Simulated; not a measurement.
# TiCr2: a trial structure relaxed, part 2 of 4

Where does TiCr2 go from the start given, structure reported for this formula (P6_3/mmc, No. 194)?

DFT PBE, scalar-relativistic, plane waves, PAW. Earlier steps stand in the parts before.

**3. Rough relaxation on the coarse mesh**

input.yaml reads:

```yaml
crystal:
  lattice:
    - [4.9320011728, 0.0, 0.0]
    - [-2.4660005864, 4.2712383072, 0.0]
    - [0.0, 0.0, 8.005]
  atoms:
    - { symbol: Ti, position: [0.3333333333, 0.6666666667, 0.0625] }
    - { symbol: Ti, position: [0.6666666667, 0.3333333333, 0.5625] }
    - { symbol: Ti, position: [0.3333333333, 0.6666666667, 0.4375] }
    - { symbol: Ti, position: [0.6666666667, 0.3333333333, 0.9375] }
    - { symbol: Cr, position: [0.833, 0.666, 0.25] }
    - { symbol: Cr, position: [0.167, 0.833, 0.75] }
    - { symbol: Cr, position: [0.334, 0.167, 0.25] }
    - { symbol: Cr, position: [0.167, 0.334, 0.75] }
    - { symbol: Cr, position: [0.833, 0.167, 0.25] }
    - { symbol: Cr, position: [0.666, 0.833, 0.75] }
    - { symbol: Cr, position: [0.0, 0.0, 0.0] }
    - { symbol: Cr, position: [0.0, 0.0, 0.5] }
basis:
  ecutwfc: 420
kpoints:
  mp_grid: { grid: [6, 6, 2] }
hamiltonian:
  xc: pbe
scf:
  occupations: { method: gaussian, width: 0.1 }
  lower_state_search: "off"
output:
  forces: true
  stress: true
  eigenvalues: true
relax:
  adjacent_minimum: "off"
  f_tol: 0.04
  max_steps: 70
  cell: { stress_tol: 0.4 }
```

The run is started by

```
> dft run input.yaml --threads 1 --pin off --max-ram 2560MiB --backend cpu --events-out ev --progress --plain --runs-dir out
```

Output:

```text
Warning: RAYON_NUM_THREADS=1 ignored (pool sized by the plan → 1); use --threads N
Engine: dft, x86_64-unknown-linux-gnu
Pseudopotentials: kind: paw
Pseudopotential: Ti, paw, valence charge 12, recommended cutoff 420 eV (normal), Ti.paw
Pseudopotential: Cr, paw, valence charge 14, recommended cutoff 420 eV (normal), Cr.paw
Functional definition: PBE
  parameter kappa = 0.804
  parameter beta = 0.06672455060314922
  exchange = pbe_x(kappa = kappa, mu = beta*pi^2/3)
  correlation = pbe_c(beta = beta)
Crystal: 12 atoms, lattice volume = 168.631 Å³
Basis set: ecut = 420 eV, 3297 PW (Γ), exchange–correlation on 72×72×108 points (8 copies of the dense FFT grid, shifted against one another)
Bands: 96, of which v1, the nominal top of the filled ones, is band 80 counted from 1 (79 counted from 0)
Symmetry: 24 space group operations
Space group: P63/mmc (ITA 194), of the structure as read, at distance tolerance 5.5e-5 Å
k-points: 14 of 72
Non-local potential: Ti, projectors of the file, l = 0: 3, l = 1: 2, l = 2: 3, l = 3: 1
Non-local potential: Cr, projectors of the file, l = 0: 3, l = 1: 2, l = 2: 3, l = 3: 1
PAW form: soft (Blöchl's): semilocal exchange-correlation on the pseudo side does not see the compensation charge
PAW one-centre angular grid: Ti, 590 points (default); XC on 64 Gauss nodes
PAW one-centre angular grid: Cr, 590 points (default); XC on 64 Gauss nodes
Initial density: superposition of atomic densities (neutral atoms: chi_scale 0, normalization atom), corrected by the library's trained network
Initial wavefunctions: pseudopotential atomic-orbital guess
Functional: x = pbe(κ = 0.804, μ = 0.2195149727645171), c = pbe(β = 0.06672455060314922)
SCF iter   1: F=—  HF=-37021.582886 eV  |F-HF|=—  |Δ(HF+E_count)|=         —  Δρ=3.03e-3  dr2=1.76e-2  ethr=1.77e-3  ⟨swp⟩=6.7  Hψ=4684  notcnv=0
preconditioner: auto → Kerker (q_TF=auto, 2.705 Å⁻¹)  [metal: Δε(μ)=0.038 eV  Ē_g=2.896 eV  σ=0.100 eV  W_gap=0.21  n_scr=54 (ndim 8)  ℏωp=22.9 eV  f_vac=0.000  D(μ)=5.31/eV (n_scr^D=36)]
SCF iter   2: F=—  HF=-37021.589298 eV  |F-HF|=—  |Δ(HF+E_count)|=   6.41e-3  Δρ=1.89e-3  dr2=5.55e-3  ethr=1.10e-5  ⟨swp⟩=2.3  Hψ=1924  notcnv=0
SCF iter   3: F=—  HF=-37021.589022 eV  |F-HF|=—  |Δ(HF+E_count)|=   2.76e-4  Δρ=6.85e-4  dr2=6.52e-4  ethr=3.47e-6  ⟨swp⟩=2.0  Hψ=1577  notcnv=0
SCF iter   4: F=—  HF=-37021.588970 eV  |F-HF|=—  |Δ(HF+E_count)|=   5.25e-5  Δρ=3.73e-4  dr2=3.00e-4  ethr=4.08e-7  ⟨swp⟩=2.0  Hψ=1596  notcnv=0
SCF iter   5: F=—  HF=-37021.588932 eV  |F-HF|=—  |Δ(HF+E_count)|=   3.82e-5  Δρ=1.85e-4  dr2=7.76e-5  ethr=1.88e-7  ⟨swp⟩=2.0  Hψ=1637  notcnv=0
SCF iter   6: F=—  HF=-37021.588697 eV  |F-HF|=—  |Δ(HF+E_count)|=   2.34e-4  Δρ=1.07e-4  dr2=2.58e-5  ethr=4.85e-8  ⟨swp⟩=1.1  Hψ=1245  notcnv=0
SCF iter   7: F=—  HF=-37021.588695 eV  |F-HF|=—  |Δ(HF+E_count)|=   2.20e-6  Δρ=3.38e-5  dr2=2.58e-6  ethr=1.61e-8  ⟨swp⟩=1.9  Hψ=1343  notcnv=0
SCF iter   8: F=—  HF=-37021.588695 eV  |F-HF|=—  |Δ(HF+E_count)|=   1.90e-7  Δρ=7.63e-6  dr2=1.29e-7  ethr=1.61e-9  ⟨swp⟩=1.9  Hψ=1457  notcnv=0
SCF iter   9: F=-37021.588695 eV  HF=-37021.588695 eV  |F-HF|=3.42e-9  |Δ(HF+E_count)|=   7.01e-9  Δρ=1.44e-6  dr2=3.76e-9  ethr=6.25e-11  ⟨swp⟩=8.5  Hψ=4416  notcnv=0
SCF 1 converged in 9 iterations: F = -37021.588695 eV  dr2 = 3.76e-9
relax step   1: F+E_penalty+E_count = -37021.58869493 eV  Δ(F+E_penalty+E_count) = +0.000e0 eV  max|allowed force component| = 5.615e-1 eV/Å  Δτ_max = 0.0000 Å  P = -7.561 GPa  Ω = 168.631 Å³  (9 SCF iters, dr2 threshold 1.00e-7 eV, accepted)
Crystal: 12 atoms, lattice volume = 159.810 Å³
Basis set: ecut = 420 eV, 3093 PW (Γ), exchange–correlation on 72×72×108 points (8 copies of the dense FFT grid, shifted against one another)
Initial density: handed on by an earlier stage of this run
Initial wavefunctions: those handed on with the density
iter 1 solved again at ethr=5.72e-4 eV; its pass at ethr=3.10e-3 eV (dr2=9.15e-1 eV) is discarded
SCF iter   1: F=—  HF=-37021.866551 eV  |F-HF|=—  |Δ(HF+E_count)|=         —  Δρ=1.85e-2  dr2=9.22e-1  ethr=5.72e-4  ⟨swp⟩=1.1  Hψ=6226  notcnv=0
preconditioner: auto → Kerker (q_TF=auto, 2.729 Å⁻¹)  [metal: Δε(μ)=0.010 eV  Ē_g=3.074 eV  σ=0.100 eV  W_gap=0.06  n_scr=54 (ndim 8)  ℏωp=23.5 eV  f_vac=0.000  D(μ)=5.18/eV (n_scr^D=36)]
SCF iter   2: F=—  HF=-37021.799083 eV  |F-HF|=—  |Δ(HF+E_count)|=   6.75e-2  Δρ=4.75e-3  dr2=7.26e-2  ethr=5.72e-4  ⟨swp⟩=2.0  Hψ=1626  notcnv=0
SCF iter   3: F=—  HF=-37021.793633 eV  |F-HF|=—  |Δ(HF+E_count)|=   5.45e-3  Δρ=1.61e-3  dr2=6.91e-3  ethr=4.54e-5  ⟨swp⟩=1.9  Hψ=1436  notcnv=0
SCF iter   4: F=—  HF=-37021.793252 eV  |F-HF|=—  |Δ(HF+E_count)|=   3.81e-4  Δρ=6.15e-4  dr2=7.16e-4  ethr=4.32e-6  ⟨swp⟩=2.0  Hψ=1792  notcnv=0
SCF iter   5: F=—  HF=-37021.793044 eV  |F-HF|=—  |Δ(HF+E_count)|=   2.09e-4  Δρ=1.20e-4  dr2=3.29e-5  ethr=4.47e-7  ⟨swp⟩=2.0  Hψ=1785  notcnv=0
SCF iter   6: F=—  HF=-37021.793040 eV  |F-HF|=—  |Δ(HF+E_count)|=   3.41e-6  Δρ=5.78e-5  dr2=7.76e-6  ethr=2.06e-8  ⟨swp⟩=2.0  Hψ=1795  notcnv=0
SCF iter   7: F=-37021.793038 eV  HF=-37021.793039 eV  |F-HF|=8.21e-7  |Δ(HF+E_count)|=   1.11e-6  Δρ=1.89e-5  dr2=8.75e-7  ethr=7.50e-10  ⟨swp⟩=4.2  Hψ=5093  notcnv=0
SCF 2 converged in 7 iterations: F = -37021.793038 eV  dr2 = 8.75e-7
relax step   2: F+E_penalty+E_count = -37021.79303838 eV  Δ(F+E_penalty+E_count) = -2.043e-1 eV  max|allowed force component| = 2.470e-1 eV/Å  Δτ_max = 0.0341 Å  P = +2.264 GPa  Ω = 159.810 Å³  energy of the carried Pulay correction = +2.796e-3 eV  (7 SCF iters, dr2 threshold 1.20e-6 eV, accepted)
Crystal: 12 atoms, lattice volume = 161.342 Å³
Basis set: ecut = 420 eV, 3141 PW (Γ), exchange–correlation on 72×72×108 points (8 copies of the dense FFT grid, shifted against one another)
iter 1 solved again at ethr=2.62e-5 eV; its pass at ethr=3.10e-3 eV (dr2=4.20e-2 eV) is discarded
SCF iter   1: F=—  HF=-37021.818021 eV  |F-HF|=—  |Δ(HF+E_count)|=         —  Δρ=3.93e-3  dr2=4.04e-2  ethr=2.62e-5  ⟨swp⟩=1.0  Hψ=6018  notcnv=0
preconditioner: auto → Kerker (q_TF=auto, 2.724 Å⁻¹)  [metal: Δε(μ)=0.045 eV  Ē_g=3.017 eV  σ=0.100 eV  W_gap=0.25  n_scr=54 (ndim 8)  ℏωp=23.4 eV  f_vac=0.000  D(μ)=4.73/eV (n_scr^D=34)]
SCF iter   2: F=—  HF=-37021.814393 eV  |F-HF|=—  |Δ(HF+E_count)|=   3.63e-3  Δρ=1.47e-3  dr2=6.50e-3  ethr=2.52e-5  ⟨swp⟩=1.2  Hψ=1354  notcnv=0
SCF iter   3: F=—  HF=-37021.813229 eV  |F-HF|=—  |Δ(HF+E_count)|=   1.16e-3  Δρ=5.22e-4  dr2=9.85e-4  ethr=4.06e-6  ⟨swp⟩=2.2  Hψ=1724  notcnv=0
SCF iter   4: F=—  HF=-37021.812846 eV  |F-HF|=—  |Δ(HF+E_count)|=   3.83e-4  Δρ=1.97e-4  dr2=8.11e-5  ethr=6.15e-7  ⟨swp⟩=2.0  Hψ=1793  notcnv=0
SCF iter   5: F=—  HF=-37021.812830 eV  |F-HF|=—  |Δ(HF+E_count)|=   1.60e-5  Δρ=6.12e-5  dr2=5.13e-6  ethr=5.07e-8  ⟨swp⟩=2.0  Hψ=1773  notcnv=0
SCF iter   6: F=—  HF=-37021.812830 eV  |F-HF|=—  |Δ(HF+E_count)|=   1.50e-7  Δρ=2.56e-5  dr2=1.23e-6  ethr=7.50e-10  ⟨swp⟩=6.9  Hψ=5281  notcnv=0
SCF iter   7: F=-37021.812830 eV  HF=-37021.812830 eV  |F-HF|=1.83e-8  |Δ(HF+E_count)|=   8.98e-8  Δρ=4.45e-6  dr2=2.56e-8  ethr=7.50e-10  ⟨swp⟩=3.0  Hψ=3379  notcnv=0
SCF 3 converged in 7 iterations: F = -37021.812830 eV  dr2 = 2.56e-8
relax step   3: F+E_penalty+E_count = -37021.81282955 eV  Δ(F+E_penalty+E_count) = -1.979e-2 eV  max|allowed force component| = 1.303e-1 eV/Å  Δτ_max = 0.0285 Å  P = +0.277 GPa  Ω = 161.342 Å³  energy of the carried Pulay correction = +2.300e-3 eV  (7 SCF iters, dr2 threshold 1.20e-6 eV, accepted)
[... 11 lines left out ...]
relax step   4: F+E_penalty+E_count = -37021.81635594 eV  Δ(F+E_penalty+E_count) = -3.526e-3 eV  max|allowed force component| = 4.631e-2 eV/Å  Δτ_max = 0.0095 Å  P = -0.036 GPa  Ω = 161.595 Å³  energy of the carried Pulay correction = +2.219e-3 eV  (6 SCF iters, dr2 threshold 1.06e-6 eV, accepted)
[... 11 lines left out ...]
relax step   5: F+E_penalty+E_count = -37021.81665949 eV  Δ(F+E_penalty+E_count) = -3.035e-4 eV  max|allowed force component| = 1.246e-3 eV/Å  Δτ_max = 0.0018 Å  P = +0.002 GPa  Ω = 161.559 Å³  energy of the carried Pulay correction = +2.230e-3 eV  (6 SCF iters, dr2 threshold 1.34e-7 eV, accepted)
Initial wavefunctions: pseudopotential atomic-orbital guess (no wavefunctions were taken with the density)
iter 1 solved again at ethr=4.06e-6 eV; its pass at ethr=3.10e-3 eV (dr2=6.50e-3 eV) is discarded
SCF iter   1: F=—  HF=-37021.814590 eV  |F-HF|=—  |Δ(HF+E_count)|=         —  Δρ=5.19e-5  dr2=5.35e-7  ethr=4.06e-6  ⟨swp⟩=2.8  Hψ=6770  notcnv=0
eigensolver tolerance schedule: the retry pair's looser diagonalisation over-reported the residual by 12148.74 of it (diagonalisation noise at an unbounded share of the residual, at the tolerance the schedule requests for it); recorded, not acted on — ethr = c·dr2/N_el stays at c = 1.0e-1
preconditioner: auto → Kerker (q_TF=auto, 2.724 Å⁻¹)  [metal: Δε(μ)=0.051 eV  Ē_g=3.017 eV  σ=0.100 eV  W_gap=0.28  n_scr=54 (ndim 8)  ℏωp=23.4 eV  f_vac=0.000  D(μ)=4.82/eV (n_scr^D=34)]
SCF iter   2: F=—  HF=-37021.814462 eV  |F-HF|=—  |Δ(HF+E_count)|=   1.28e-4  Δρ=3.22e-5  dr2=5.03e-7  ethr=3.34e-10  ⟨swp⟩=3.0  Hψ=2680  notcnv=0
SCF iter   3: F=—  HF=-37021.814463 eV  |F-HF|=—  |Δ(HF+E_count)|=   3.61e-7  Δρ=1.15e-5  dr2=4.60e-8  ethr=3.14e-10  ⟨swp⟩=2.6  Hψ=1725  notcnv=0
iter 4 did not close the SCF: its close was put off for the readings that it lacked (scf_convergence_deferred on its scf_iter line)
SCF iter   4: F=-37021.814463 eV  HF=-37021.814463 eV  |F-HF|=3.71e-10  |Δ(HF+E_count)|=   4.74e-8  Δρ=1.75e-6  dr2=2.81e-9  ethr=2.88e-11  ⟨swp⟩=2.0  Hψ=1793  notcnv=0
iter 5 did not close the SCF: its close was put off for the readings that it lacked (scf_convergence_deferred on its scf_iter line)
SCF iter   5: F=-37021.814463 eV  HF=-37021.814463 eV  |F-HF|=4.00e-10  |Δ(HF+E_count)|=   1.10e-9  Δρ=7.79e-7  dr2=7.96e-10  ethr=1.76e-12  ⟨swp⟩=2.0  Hψ=1960  notcnv=0
SCF iter   6: F=-37021.814463 eV  HF=-37021.814463 eV  |F-HF|=0.00e0  |Δ(HF+E_count)|=  8.00e-11  Δρ=1.14e-7  dr2=1.55e-11  ethr=1.00e-12  ⟨swp⟩=2.6  Hψ=3279  notcnv=0
SCF 6 converged in 6 iterations: F = -37021.814463 eV  dr2 = 1.55e-11
relax step   6: F+E_penalty+E_count = -37021.81446271 eV  Δ(F+E_penalty+E_count) = +2.197e-3 eV  max|allowed force component| = 1.260e-3 eV/Å  Δτ_max = 0.0000 Å  P = +0.010 GPa  Ω = 161.559 Å³  stress off target by 2.18e-2 GPa  SCF on the basis re-selected at this cell (its energy is not comparable with the rows above)  (6 SCF iters)
basis re-selected at this cell: Δ(F+E_penalty+E_count) = +2.197e-3 eV, ΔP = +0.008 GPa vs the last step (what re-selecting the basis moved, of the pressure what is left beyond the Pulay correction that the steps carried, after the strain that the cell walked since its last selection, with what the two solves' SCF thresholds leave and, on support functions, any second-order correction that the steps lacked; it is no measure of the basis error at this ecutwfc). This SCF's stress stands 2.18e-2 GPa from its target on what of the cell is left free (relax.cell.stress_tol is 4.00e-1 GPa) and its largest allowed force component is 1.26e-3 eV/Å (relax.f_tol is 4.00e-2 eV/Å): within both
SCF converged after 6 iterations
Free energy (F): -37021.814463 eV
Harris-Foulkes:  -37021.814463 eV  (|F-HF|=0.00e0)
Internal energy: -37021.790381 eV  (E = F + TS)
E sigma→0 (E₀):  -37021.802422 eV
Entropy (-TS):   -0.024082 eV (-2.007 meV/atom)
Fermi energy:    16.480770 eV
--- Per-component energies (eV) ---
  E_band       = -1910.127828
  E_kinetic    = 3834.634644
  E_local      = -13841.598816  (includes V_loc(G=0)·N_el)
  E_nonlocal   = 658.250813
  E_hartree    = 5977.762545
  E_xc         = -1511.607776
  E_vxc        = -1919.061937  (∫ρ·V_xc dr)
  E_paw        = -13748.572730  (= ΣΔE_a)
  E_vpaw       = -2597.881137  (= ΣTr[D̂ρ^β])
  E_aug_tail   = 0.003669  (compensation charges beyond the density's cutoff)
  E_ewald      = -18390.662731
  E_smearing   = -0.024082  (= −TS)
  E_closure    = -0.000000  (closes the sum)
  Σ components = -37021.814463   (vs F -37021.814463, Δ=0.00e0)
--- Forces (eV/Å), atoms counted from 1 ---
  atom   1  Ti    -0.00000000    -0.00000000     0.00040281
  atom   2  Ti     0.00000000     0.00000000     0.00040281
  atom   3  Ti    -0.00000000    -0.00000000    -0.00040281
  atom   4  Ti     0.00000000     0.00000000    -0.00040281
  atom   5  Cr    -0.00000000     0.00126047     0.00000000
  atom   6  Cr    -0.00109160     0.00063024    -0.00000000
  atom   7  Cr    -0.00109160    -0.00063024     0.00000000
  atom   8  Cr    -0.00000000    -0.00126047     0.00000000
  atom   9  Cr     0.00109160    -0.00063024     0.00000000
  atom  10  Cr     0.00109160     0.00063024    -0.00000000
  atom  11  Cr    -0.00000000    -0.00000000     0.00000000
  atom  12  Cr     0.00000000    -0.00000000    -0.00000000
  max |Σ_I F_I| component: 3.64e-17 eV/Å
--- Stress (GPa, compression-positive) ---
        0.004005       0.000000       0.000000
        0.000000       0.004005       0.000000
        0.000000       0.000000       0.021827
  P = ⅓ Tr σ = 0.0099 GPa (0.099 kbar)
--- Band table (eV; the first three rows and the last of 14) ---
  k-point 0: bands = ["-54.9391", "-54.8864", "-54.7872", "-54.7337", "-54.7299", "-54.7299", "-54.7298", "-54.7298", "-40.0475", "-40.0328", "-40.0007", "-39.9852", "-26.8831", "-26.7378", "-26.5698", "-26.4003", "-26.4003", "-26.3611", "-26.3611", "-26.3505", "-26.3505", "-26.2218", "-26.1250", "-26.1250", "-26.0980", "-26.0980", "-26.0216", "-25.8914", "-25.8914", "-25.8873", "-25.8872", "-25.8192", "-25.7898", "-25.7898", "-25.7709", "-25.7709", "-16.3586", "-16.3580", "-16.3482", "-16.3482", "-16.3370", "-16.3370", "-16.2171", "-16.2108", "-16.1799", "-16.1799", "-16.1668", "-16.1668", "9.6290", "11.7597", "12.3222", "12.5283", "13.1495", "13.1723", "13.5546", "13.5546", "13.8495", "13.8495", "13.9799", "14.0867", "14.1208", "14.1208", "14.7177", "14.7177", "14.8441", "14.8441", "15.1541", "15.2889", "15.2889", "15.3195", "15.3195", "15.8704", "15.8704", "16.1635", "16.1635", "16.2916", "16.3337", "16.3337", "17.0333", "17.1657", "17.1657", "17.2333", "17.2675", "17.2675", "17.2966", "17.4930", "17.4930", "17.6669", "17.6669", "17.6825", "17.6825", "17.7117", "17.8140", "18.0488", "18.0488", "18.0689"]
  k-point 1: bands = ["-54.9173", "-54.9173", "-54.7560", "-54.7560", "-54.7299", "-54.7299", "-54.7299", "-54.7299", "-40.0414", "-40.0414", "-39.9918", "-39.9918", "-26.8321", "-26.8321", "-26.4021", "-26.4021", "-26.3927", "-26.3927", "-26.3927", "-26.3927", "-26.2615", "-26.2615", "-26.2615", "-26.2615", "-25.9618", "-25.9618", "-25.9618", "-25.9618", "-25.8924", "-25.8924", "-25.8872", "-25.8872", "-25.7775", "-25.7775", "-25.7775", "-25.7775", "-16.3564", "-16.3564", "-16.3427", "-16.3427", "-16.3427", "-16.3427", "-16.2158", "-16.2158", "-16.1732", "-16.1732", "-16.1732", "-16.1732", "10.3261", "10.3261", "12.5625", "12.5625", "13.4637", "13.4637", "13.6902", "13.6902", "13.6902", "13.6902", "14.0211", "14.0211", "14.3677", "14.3677", "14.3677", "14.3677", "14.9930", "14.9930", "14.9930", "14.9930", "15.7475", "15.7475", "15.7475", "15.7475", "15.8673", "15.8673", "16.2177", "16.2177", "16.2177", "16.2177", "16.7723", "16.7723", "17.3039", "17.3039", "17.3039", "17.3039", "17.4738", "17.4738", "17.4738", "17.4738", "17.7623", "17.7623", "17.8613", "17.8613", "17.8613", "17.8613", "18.0085", "18.0085"]
  k-point 2: bands = ["-54.9302", "-54.8777", "-54.7872", "-54.7592", "-54.7388", "-54.7299", "-54.7298", "-54.7135", "-40.0448", "-40.0301", "-40.0035", "-39.9881", "-26.8382", "-26.6946", "-26.5624", "-26.3919", "-26.3706", "-26.3602", "-26.3577", "-26.3508", "-26.3292", "-26.2057", "-26.1267", "-26.1264", "-26.1147", "-26.0980", "-26.0461", "-25.9105", "-25.9085", "-25.8987", "-25.8913", "-25.8283", "-25.8133", "-25.8095", "-25.7999", "-25.7793", "-16.3766", "-16.3604", "-16.3521", "-16.3398", "-16.3319", "-16.3220", "-16.2283", "-16.2068", "-16.1871", "-16.1765", "-16.1642", "-16.1633", "9.9062", "11.9788", "12.4936", "12.6851", "13.2099", "13.2275", "13.5247", "13.6201", "13.7417", "13.8607", "14.0328", "14.1859", "14.1906", "14.2899", "14.6609", "14.7889", "14.8552", "14.9712", "15.2217", "15.2610", "15.2914", "15.3144", "15.3673", "15.6807", "15.7773", "15.9112", "15.9393", "16.1609", "16.1676", "16.2431", "16.6889", "16.7653", "17.1193", "17.1199", "17.1571", "17.2756", "17.3029", "17.3802", "17.4092", "17.4879", "17.5340", "17.6272", "17.8700", "17.9743", "18.1153", "18.1757", "18.2207", "18.3845"]
  k-point 13: bands = ["-54.8540", "-54.8540", "-54.8239", "-54.8239", "-54.7299", "-54.7299", "-54.7260", "-54.7260", "-40.0246", "-40.0246", "-40.0090", "-40.0090", "-26.5567", "-26.5567", "-26.4531", "-26.4531", "-26.3328", "-26.3328", "-26.2655", "-26.2655", "-26.2594", "-26.2594", "-26.2439", "-26.2439", "-26.0409", "-26.0409", "-26.0272", "-26.0272", "-26.0126", "-26.0126", "-25.9493", "-25.9493", "-25.8690", "-25.8690", "-25.8148", "-25.8148", "-16.3727", "-16.3727", "-16.3680", "-16.3680", "-16.2994", "-16.2994", "-16.2303", "-16.2303", "-16.1835", "-16.1835", "-16.1517", "-16.1517", "12.4954", "12.4954", "12.8039", "12.8039", "12.9385", "12.9385", "13.5816", "13.5816", "14.2085", "14.2085", "14.5060", "14.5060", "14.5823", "14.5823", "14.8441", "14.8441", "14.9304", "14.9304", "15.1103", "15.1103", "15.1182", "15.1182", "15.1268", "15.1268", "15.3834", "15.3834", "15.7376", "15.7376", "15.7729", "15.7729", "16.1909", "16.1909", "16.5199", "16.5199", "16.7325", "16.7325", "17.0202", "17.0202", "17.4322", "17.4322", "17.7430", "17.7430", "18.1591", "18.1591", "18.3835", "18.3835", "18.4103", "18.4103"]
--- Relaxed structure (5 steps of the walk, 5 accepted, 1 SCFs on fresh bases) ---
  F+E_penalty+E_count = -37021.81446271 eV   max|allowed force component| = 1.260e-3 eV/Å   (the final SCF, on the basis selected at the relaxed cell)
  cell:  # Å, volume = 161.5588 Å³
    - [4.8729092967119465, 0.0, 0.0]
    - [-2.4364546483559733, 4.220063241289908, 0.0]
    - [0.0, 0.0, 7.856397276188706]
  atoms:
    - { symbol: Ti, position: [0.33333333333333337, 0.6666666666666669, 0.06064052386855251] }
    - { symbol: Ti, position: [0.6666666666666667, 0.33333333333333337, 0.5606405238685527] }
    - { symbol: Ti, position: [0.33333333333333337, 0.6666666666666669, 0.4393594761314476] }
    - { symbol: Ti, position: [0.6666666666666667, 0.33333333333333337, 0.9393594761314478] }
    - { symbol: Cr, position: [0.8301727951592381, 0.6603455903184763, 0.25000000000000006] }
    - { symbol: Cr, position: [0.16982720484076208, 0.8301727951592381, 0.7500000000000001] }
    - { symbol: Cr, position: [0.3396544096815239, 0.169827204840762, 0.25000000000000006] }
    - { symbol: Cr, position: [0.169827204840762, 0.339654409681524, 0.7500000000000001] }
    - { symbol: Cr, position: [0.8301727951592379, 0.169827204840762, 0.25000000000000006] }
    - { symbol: Cr, position: [0.6603455903184763, 0.8301727951592381, 0.7500000000000001] }
    - { symbol: Cr, position: [-1.780553098039871e-19, -1.903784267899936e-20, -1.8058749489660706e-20] }
    - { symbol: Cr, position: [-1.7805530980398718e-19, -1.9037842678999362e-20, 0.5000000000000001] }
```

It took 28 s on 1 thread of AMD EPYC 9B45 (Zen 5), shared host; peak memory 0.61 GiB.

Relaxation path:

| step | E - E(step 1) (eV/cell) | largest force component (eV/Å) | pressure (GPa) | volume (Å³) |
| --- | --- | --- | --- | --- |
| 1 | 0.0000 | 0.5615 | -7.56 | 168.63 |
| 2 | -0.2043 | 0.2470 | 2.26 | 159.81 |
| 3 | -0.2241 | 0.1303 | 0.28 | 161.34 |
| 4 | -0.2277 | 0.0463 | -0.04 | 161.60 |
| 5 | -0.2280 | 0.0012 | 0.00 | 161.56 |
| 6 | -0.2258 | 0.0013 | 0.01 | 161.56 |

Step 1 is the start. Step 6 repeats the geometry before it on a plane-wave basis chosen anew for that cell, so its energy need not be comparable with the rows above.

|  | before | after | change |
| --- | --- | --- | --- |
| a (Å) | 4.932 | 4.873 | -1.2 % |
| b (Å) | 4.932 | 4.873 | -1.2 % |
| c (Å) | 8.005 | 7.856 | -1.9 % |
| volume (Å³/atom) | 14.05 | 13.46 | -4.2 % |
| shortest distance (Å) | 2.458 | 2.390 | -2.7 % |
| space group (0.01 Å) | P6_3/mmc | P6_3/mmc | same |

Forces and stress were held to the start's 24 operations: a distortion of lower symmetry was not tested.

(Continued in part 3 of 4.)
